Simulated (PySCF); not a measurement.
# Ir, Ir⁺, Ir²⁺, Ir³⁺: ionisation energies in aug-cc-pwCVDZ-PP with ECP60, part 2 of 4

Aim: the ionisation energy of iridium from differences of total energies, at each level of theory, and how far each lands from the tabulated value where there is one.

PySCF 2.14.0; aug-cc-pwCVDZ-PP with ECP60, a scalar-relativistic core potential. The scripts are equivalent inputs of a driver's runs. The steps go on from the part before.

### 4 Ir⁺: the ladder of methods

**UHF**

The input, input.py:

```python
from pyscf import gto, scf, dft, mp, cc
import basis_set_exchange as bse
txt = bse.get_basis("aug-cc-pwCVDZ-PP", elements=["Ir"], fmt="nwchem", header=False)
cut = txt.index("\nECP")
mol = gto.M(atom="Ir 0 0 0", charge=1, spin=4, symmetry="D2h",
            basis=gto.basis.parse(txt[:cut]),
            ecp={"Ir": gto.basis.parse_ecp(txt[cut:])})
mf = scf.UHF(mol)
mf.irrep_nelec = {'Ag': (4, 2), 'B1g': (1, 1), 'B2g': (1, 0), 'B3g': (1, 0), 'B1u': (1, 1), 'B2u': (1, 1), 'B3u': (1, 1)}
mf.kernel()
```

Output:

```text
damping factor = 0
level_shift factor = 0
DIIS = <class 'pyscf.scf.diis.CDIIS'>
diis_start_cycle = 1
diis_space = 10
diis_damp = 0
SCF conv_tol = 1e-09
SCF conv_tol_grad = None
number electrons alpha = 10  beta = 6
cycle= 1 E= -103.36526506818  delta_E= -0.00611  |g|= 0.0263  |ddm|= 0.0365
cycle= 2 E= -103.365452661407  delta_E= -0.000188  |g|= 0.00528  |ddm|= 0.00733
cycle= 3 E= -103.365463495741  delta_E= -1.08e-05  |g|= 0.000837  |ddm|= 0.00344
cycle= 4 E= -103.365464061235  delta_E= -5.65e-07  |g|= 0.00034  |ddm|= 0.000887
cycle= 5 E= -103.365464169512  delta_E= -1.08e-07  |g|= 2.86e-05  |ddm|= 0.000534
cycle= 6 E= -103.365464170136  delta_E= -6.24e-10  |g|= 3.23e-06  |ddm|= 5e-05
converged SCF energy = -103.365464170136  <S^2> = 6.0038973  2S+1 = 5.0015587
```

It took 0.42 s on 1 thread of Neoverse-V2, shared host, the integrals not counted.

The occupied shells:

```tsv
shell	electrons	mean orbital energy (eV)	spread (eV)	rms radius (bohr)
5s α	1	-125.18	0	1.06
5s β	1	-120.66	0	1.06
5p α	3	-78.231	0	1.23
5p β	3	-72.161	0	1.23
5d α	5	-22.170	1.037	1.79
5d β	2	-19.340	0	1.79
6s α	1	-16.634	0	2.95
```

⟨S²⟩ = 6.004, ⟨L²⟩ = 12.04.

Energies and moments cover only the electrons outside the core potential. Spin-orbit coupling, absent here, splits the open shell strongly.

**LDA**

input.py, as changed from the run before:

```diff
@@ -7,3 +7,3 @@
             ecp={"Ir": gto.basis.parse_ecp(txt[cut:])})
-mf = scf.UHF(mol)
+mf = dft.UKS(mol, xc="LDA,VWN")
 mf.irrep_nelec = {'Ag': (4, 2), 'B1g': (1, 1), 'B2g': (1, 0), 'B3g': (1, 0), 'B1u': (1, 1), 'B2u': (1, 1), 'B3u': (1, 1)}
```

Output:

```text
damping factor = 0
level_shift factor = 0
DIIS = <class 'pyscf.scf.diis.CDIIS'>
diis_start_cycle = 1
diis_space = 10
diis_damp = 0
SCF conv_tol = 1e-09
SCF conv_tol_grad = None
number electrons alpha = 10  beta = 6
XC functionals = LDA,VWN
    P. A. M. Dirac.,  Math. Proc. Cambridge Philos. Soc. 26, 376 (1930)
    F. Bloch.,  Z. Phys. 57, 545 (1929)
    S. H. Vosko, L. Wilk, and M. Nusair.,  Can. J. Phys. 58, 1200 (1980)
cycle= 1 E= -103.879901215146  delta_E= -0.00856  |g|= 0.0695  |ddm|= 0.254
cycle= 2 E= -103.879855685796  delta_E= 4.55e-05  |g|= 0.0741  |ddm|= 0.122
cycle= 3 E= -103.881706572377  delta_E= -0.00185  |g|= 0.0018  |ddm|= 0.0613
cycle= 4 E= -103.881708013095  delta_E= -1.44e-06  |g|= 3.77e-05  |ddm|= 0.00166
cycle= 5 E= -103.881708013606  delta_E= -5.11e-10  |g|= 2.72e-07  |ddm|= 3.4e-05
converged SCF energy = -103.881708013606  <S^2> = 6.0004308  2S+1 = 5.0001723
```

It took 0.56 s on 1 thread of Neoverse-V2, shared host, the integrals not counted.

**PBE**

input.py, as changed from the run before:

```diff
@@ -7,3 +7,3 @@
             ecp={"Ir": gto.basis.parse_ecp(txt[cut:])})
-mf = dft.UKS(mol, xc="LDA,VWN")
+mf = dft.UKS(mol, xc="PBE")
 mf.irrep_nelec = {'Ag': (4, 2), 'B1g': (1, 1), 'B2g': (1, 0), 'B3g': (1, 0), 'B1u': (1, 1), 'B2u': (1, 1), 'B3u': (1, 1)}
```

Output:

```text
damping factor = 0
level_shift factor = 0
DIIS = <class 'pyscf.scf.diis.CDIIS'>
diis_start_cycle = 1
diis_space = 10
diis_damp = 0
SCF conv_tol = 1e-09
SCF conv_tol_grad = None
number electrons alpha = 10  beta = 6
XC functionals = PBE
    J. P. Perdew, K. Burke, and M. Ernzerhof.,  Phys. Rev. Lett. 77, 3865 (1996)
    J. P. Perdew, K. Burke, and M. Ernzerhof.,  Phys. Rev. Lett. 78, 1396 (1997)
    J. P. Perdew, K. Burke, and M. Ernzerhof.,  Phys. Rev. Lett. 77, 3865 (1996)
    J. P. Perdew, K. Burke, and M. Ernzerhof.,  Phys. Rev. Lett. 78, 1396 (1997)
cycle= 1 E= -104.112938412398  delta_E= -0.00841  |g|= 0.0224  |ddm|= 0.254
cycle= 2 E= -104.112948722786  delta_E= -1.03e-05  |g|= 0.025  |ddm|= 0.0439
cycle= 3 E= -104.113164636684  delta_E= -0.000216  |g|= 0.00123  |ddm|= 0.0205
cycle= 4 E= -104.113165325326  delta_E= -6.89e-07  |g|= 4.18e-05  |ddm|= 0.00123
cycle= 5 E= -104.113165326082  delta_E= -7.57e-10  |g|= 1.17e-06  |ddm|= 4.71e-05
converged SCF energy = -104.113165326082  <S^2> = 6.0006395  2S+1 = 5.0002558
```

It took 0.8 s on 1 thread of Neoverse-V2, shared host, the integrals not counted.

**PBE0**

input.py, as changed from the run before:

```diff
@@ -7,3 +7,3 @@
             ecp={"Ir": gto.basis.parse_ecp(txt[cut:])})
-mf = dft.UKS(mol, xc="PBE")
+mf = dft.UKS(mol, xc="PBE0")
 mf.irrep_nelec = {'Ag': (4, 2), 'B1g': (1, 1), 'B2g': (1, 0), 'B3g': (1, 0), 'B1u': (1, 1), 'B2u': (1, 1), 'B3u': (1, 1)}
```

Output:

```text
damping factor = 0
level_shift factor = 0
DIIS = <class 'pyscf.scf.diis.CDIIS'>
diis_start_cycle = 1
diis_space = 10
diis_damp = 0
SCF conv_tol = 1e-09
SCF conv_tol_grad = None
number electrons alpha = 10  beta = 6
XC functionals = PBE0
    C. Adamo and V. Barone.,  J. Chem. Phys. 110, 6158 (1999)
    M. Ernzerhof and G. E. Scuseria.,  J. Chem. Phys. 110, 5029 (1999)
cycle= 1 E= -104.079651579229  delta_E= -0.00545  |g|= 0.00994  |ddm|= 0.18
cycle= 2 E= -104.079691540661  delta_E= -4e-05  |g|= 0.00528  |ddm|= 0.0257
cycle= 3 E= -104.079700370368  delta_E= -8.83e-06  |g|= 0.00131  |ddm|= 0.00544
cycle= 4 E= -104.079700940271  delta_E= -5.7e-07  |g|= 5.08e-05  |ddm|= 0.00175
cycle= 5 E= -104.079700941823  delta_E= -1.55e-09  |g|= 5.93e-06  |ddm|= 0.000106
cycle= 6 E= -104.079700941841  delta_E= -1.78e-11  |g|= 2.91e-07  |ddm|= 7.48e-06
converged SCF energy = -104.079700941841  <S^2> = 6.0011188  2S+1 = 5.0004475
```

Time after the integrals: 1.1 s (1 thread of Neoverse-V2, shared host).

**r2SCAN**

input.py, as changed from the run before:

```diff
@@ -7,3 +7,3 @@
             ecp={"Ir": gto.basis.parse_ecp(txt[cut:])})
-mf = dft.UKS(mol, xc="PBE0")
+mf = dft.UKS(mol, xc="R2SCAN")
 mf.irrep_nelec = {'Ag': (4, 2), 'B1g': (1, 1), 'B2g': (1, 0), 'B3g': (1, 0), 'B1u': (1, 1), 'B2u': (1, 1), 'B3u': (1, 1)}
```

Output:

```text
damping factor = 0
level_shift factor = 0
DIIS = <class 'pyscf.scf.diis.CDIIS'>
diis_start_cycle = 1
diis_space = 10
diis_damp = 0
SCF conv_tol = 1e-09
SCF conv_tol_grad = None
number electrons alpha = 10  beta = 6
XC functionals = R2SCAN
    J. W. Furness, A. D. Kaplan, J. Ning, J. P. Perdew, and J. Sun.,  J. Phys. Chem. Lett. 11, 8208-8215 (2020)
    J. W. Furness, A. D. Kaplan, J. Ning, J. P. Perdew, and J. Sun.,  J. Phys. Chem. Lett. 11, 9248-9248 (2020)
    J. W. Furness, A. D. Kaplan, J. Ning, J. P. Perdew, and J. Sun.,  J. Phys. Chem. Lett. 11, 8208-8215 (2020)
    J. W. Furness, A. D. Kaplan, J. Ning, J. P. Perdew, and J. Sun.,  J. Phys. Chem. Lett. 11, 9248-9248 (2020)
cycle= 1 E= -104.1318186734  delta_E= -0.00731  |g|= 0.00722  |ddm|= 0.241
cycle= 2 E= -104.131855706353  delta_E= -3.7e-05  |g|= 0.00538  |ddm|= 0.0327
cycle= 3 E= -104.131865622472  delta_E= -9.92e-06  |g|= 0.000893  |ddm|= 0.00521
cycle= 4 E= -104.131865923637  delta_E= -3.01e-07  |g|= 0.000127  |ddm|= 0.00226
cycle= 5 E= -104.131865930134  delta_E= -6.5e-09  |g|= 5.36e-06  |ddm|= 0.00021
cycle= 6 E= -104.131865930147  delta_E= -1.31e-11  |g|= 2.68e-07  |ddm|= 8.14e-06
converged SCF energy = -104.131865930147  <S^2> = 6.0011912  2S+1 = 5.0004765
```

It took 2.4 s on 1 thread of Neoverse-V2, shared host, the integrals not counted.

**r2SCANh**

input.py, as changed from the run before:

```diff
@@ -7,3 +7,3 @@
             ecp={"Ir": gto.basis.parse_ecp(txt[cut:])})
-mf = dft.UKS(mol, xc="R2SCAN")
+mf = dft.UKS(mol, xc="HYB_MGGA_XC_R2SCANH")
 mf.irrep_nelec = {'Ag': (4, 2), 'B1g': (1, 1), 'B2g': (1, 0), 'B3g': (1, 0), 'B1u': (1, 1), 'B2u': (1, 1), 'B3u': (1, 1)}
```

Output:

```text
damping factor = 0
level_shift factor = 0
DIIS = <class 'pyscf.scf.diis.CDIIS'>
diis_start_cycle = 1
diis_space = 10
diis_damp = 0
SCF conv_tol = 1e-09
SCF conv_tol_grad = None
number electrons alpha = 10  beta = 6
XC functionals = HYB_MGGA_XC_R2SCANH
    M. Bursch, H. Neugebauer, S. Ehlert, and S. Grimme.,  J. Chem. Phys. 156, 134105 (2022)
cycle= 1 E= -104.112578261424  delta_E= -0.00644  |g|= 0.0071  |ddm|= 0.215
cycle= 2 E= -104.112625499868  delta_E= -4.72e-05  |g|= 0.00274  |ddm|= 0.0323
cycle= 3 E= -104.112627988319  delta_E= -2.49e-06  |g|= 0.00154  |ddm|= 0.00486
cycle= 4 E= -104.112628769594  delta_E= -7.81e-07  |g|= 6.14e-05  |ddm|= 0.00214
cycle= 5 E= -104.112628771847  delta_E= -2.25e-09  |g|= 7.16e-06  |ddm|= 0.000194
cycle= 6 E= -104.11262877187  delta_E= -2.28e-11  |g|= 5.01e-07  |ddm|= 9.64e-06
converged SCF energy = -104.11262877187  <S^2> = 6.001369  2S+1 = 5.0005476
```

It took 2.5 s on 1 thread of Neoverse-V2, shared host, the integrals not counted.

**BHandHLYP**

input.py, as changed from the run before:

```diff
@@ -7,3 +7,3 @@
             ecp={"Ir": gto.basis.parse_ecp(txt[cut:])})
-mf = dft.UKS(mol, xc="HYB_MGGA_XC_R2SCANH")
+mf = dft.UKS(mol, xc="BHANDHLYP")
 mf.irrep_nelec = {'Ag': (4, 2), 'B1g': (1, 1), 'B2g': (1, 0), 'B3g': (1, 0), 'B1u': (1, 1), 'B2u': (1, 1), 'B3u': (1, 1)}
```

Output:

```text
damping factor = 0
level_shift factor = 0
DIIS = <class 'pyscf.scf.diis.CDIIS'>
diis_start_cycle = 1
diis_space = 10
diis_damp = 0
SCF conv_tol = 1e-09
SCF conv_tol_grad = None
number electrons alpha = 10  beta = 6
XC functionals = BHANDHLYP
    A. D. Becke.,  J. Chem. Phys. 98, 1372 (1993)
    Defined through Gaussian implementation.
cycle= 1 E= -103.969551825814  delta_E= -0.00429  |g|= 0.0115  |ddm|= 0.132
cycle= 2 E= -103.969608624912  delta_E= -5.68e-05  |g|= 0.00183  |ddm|= 0.0182
cycle= 3 E= -103.969610249174  delta_E= -1.62e-06  |g|= 0.000827  |ddm|= 0.00482
cycle= 4 E= -103.969610469465  delta_E= -2.2e-07  |g|= 7.26e-05  |ddm|= 0.000775
cycle= 5 E= -103.969610473538  delta_E= -4.07e-09  |g|= 2.84e-06  |ddm|= 0.000222
cycle= 6 E= -103.96961047355  delta_E= -1.18e-11  |g|= 6.67e-07  |ddm|= 8.21e-06
converged SCF energy = -103.96961047355  <S^2> = 6.0018247  2S+1 = 5.0007298
```

Time after the integrals: 1.1 s (1 thread of Neoverse-V2, shared host).

**BLYP**

input.py, as changed from the run before:

```diff
@@ -7,3 +7,3 @@
             ecp={"Ir": gto.basis.parse_ecp(txt[cut:])})
-mf = dft.UKS(mol, xc="BHANDHLYP")
+mf = dft.UKS(mol, xc="BLYP")
 mf.irrep_nelec = {'Ag': (4, 2), 'B1g': (1, 1), 'B2g': (1, 0), 'B3g': (1, 0), 'B1u': (1, 1), 'B2u': (1, 1), 'B3u': (1, 1)}
```

Output:

```text
damping factor = 0
level_shift factor = 0
DIIS = <class 'pyscf.scf.diis.CDIIS'>
diis_start_cycle = 1
diis_space = 10
diis_damp = 0
SCF conv_tol = 1e-09
SCF conv_tol_grad = None
number electrons alpha = 10  beta = 6
XC functionals = BLYP
    A. D. Becke.,  Phys. Rev. A 38, 3098 (1988)
    C. Lee, W. Yang, and R. G. Parr.,  Phys. Rev. B 37, 785 (1988)
    B. Miehlich, A. Savin, H. Stoll, and H. Preuss.,  Chem. Phys. Lett. 157, 200 (1989)
cycle= 1 E= -104.065085711984  delta_E= -0.0094  |g|= 0.0239  |ddm|= 0.287
cycle= 2 E= -104.065092958251  delta_E= -7.25e-06  |g|= 0.0282  |ddm|= 0.0477
cycle= 3 E= -104.065374207685  delta_E= -0.000281  |g|= 0.00176  |ddm|= 0.0224
cycle= 4 E= -104.065375698235  delta_E= -1.49e-06  |g|= 2.59e-05  |ddm|= 0.00179
cycle= 5 E= -104.065375698474  delta_E= -2.39e-10  |g|= 4.89e-07  |ddm|= 2.7e-05
converged SCF energy = -104.065375698474  <S^2> = 6.0007642  2S+1 = 5.0003057
```

Time after the integrals: 0.8 s (1 thread of Neoverse-V2, shared host).

**wB97X**

input.py, as changed from the run before:

```diff
@@ -7,3 +7,3 @@
             ecp={"Ir": gto.basis.parse_ecp(txt[cut:])})
-mf = dft.UKS(mol, xc="BLYP")
+mf = dft.UKS(mol, xc="WB97X")
 mf.irrep_nelec = {'Ag': (4, 2), 'B1g': (1, 1), 'B2g': (1, 0), 'B3g': (1, 0), 'B1u': (1, 1), 'B2u': (1, 1), 'B3u': (1, 1)}
```

Output:

```text
damping factor = 0
level_shift factor = 0
DIIS = <class 'pyscf.scf.diis.CDIIS'>
diis_start_cycle = 1
diis_space = 10
diis_damp = 0
SCF conv_tol = 1e-09
SCF conv_tol_grad = None
number electrons alpha = 10  beta = 6
XC functionals = WB97X
    J.-D. Chai and M. Head-Gordon.,  J. Chem. Phys. 128, 084106 (2008)
cycle= 1 E= -104.075095617965  delta_E= -0.00524  |g|= 0.015  |ddm|= 0.211
cycle= 2 E= -104.0752795645  delta_E= -0.000184  |g|= 0.00559  |ddm|= 0.0319
cycle= 3 E= -104.075298638494  delta_E= -1.91e-05  |g|= 0.00211  |ddm|= 0.0129
cycle= 4 E= -104.075302191073  delta_E= -3.55e-06  |g|= 0.000341  |ddm|= 0.00473
cycle= 5 E= -104.075302404726  delta_E= -2.14e-07  |g|= 3.06e-05  |ddm|= 0.00156
cycle= 6 E= -104.075302406352  delta_E= -1.63e-09  |g|= 3.59e-06  |ddm|= 9.41e-05
cycle= 7 E= -104.075302406373  delta_E= -2.12e-11  |g|= 5.25e-07  |ddm|= 1.42e-05
converged SCF energy = -104.075302406373  <S^2> = 6.0021226  2S+1 = 5.000849
```

Time after the integrals: 1.6 s (1 thread of Neoverse-V2, shared host).

### 5 Ir⁺, continued

**MP2 (valence)**

input.py: that of step 4 with these lines changed.

```diff
@@ -7,4 +7,5 @@
             ecp={"Ir": gto.basis.parse_ecp(txt[cut:])})
-mf = dft.UKS(mol, xc="WB97X")
+mf = scf.UHF(mol)
 mf.irrep_nelec = {'Ag': (4, 2), 'B1g': (1, 1), 'B2g': (1, 0), 'B3g': (1, 0), 'B1u': (1, 1), 'B2u': (1, 1), 'B3u': (1, 1)}
 mf.kernel()
+mp.UMP2(mf, frozen=4).kernel()
```

This step left no log, only its results.

Time after the integrals: 0.14 s (1 thread of Neoverse-V2, shared host).

With 8 electrons correlated, the MP2 correlation energy is -0.16704 hartree (-0.07610 same spin, -0.09094 opposite spin); the SCS form gives -0.13449. Largest pairs of shells: 5d-5d -0.1308, 5d-6s -0.0362, 6s-6s 0.0000.

**MP2 (valence and next inner shell)**

input.py, as changed from the run before:

```diff
@@ -10,2 +10,2 @@
 mf.kernel()
-mp.UMP2(mf, frozen=4).kernel()
+mp.UMP2(mf, frozen=0).kernel()
```

No log was kept for this step.

It took 0.22 s on 1 thread of Neoverse-V2, shared host, the integrals not counted.

With 16 electrons correlated, the MP2 correlation energy is -0.40390 hartree (-0.13981 same spin, -0.26409 opposite spin); the SCS form gives -0.36351. Largest pairs of shells: 5d-5d -0.1308, 5p-5d -0.1281, 5p-5p -0.0544, 5d-6s -0.0362, 5s-5p -0.0235.

Radial density 4πr²ρ of Ir⁺ at UHF, the electrons outside the core potential:

```tsv
r (bohr)	density	spin density
0.127	5.01e-05	0.000
0.213	0.000756	0.000
0.359	0.0655	0.005
0.604	3.61	0.245
1.02	14.1	1.776
1.71	6.19	2.015
2.87	1.15	0.707
4.83	0.0653	0.053
8.13	0.000315	0.000
```

[end of part 2 of 4]
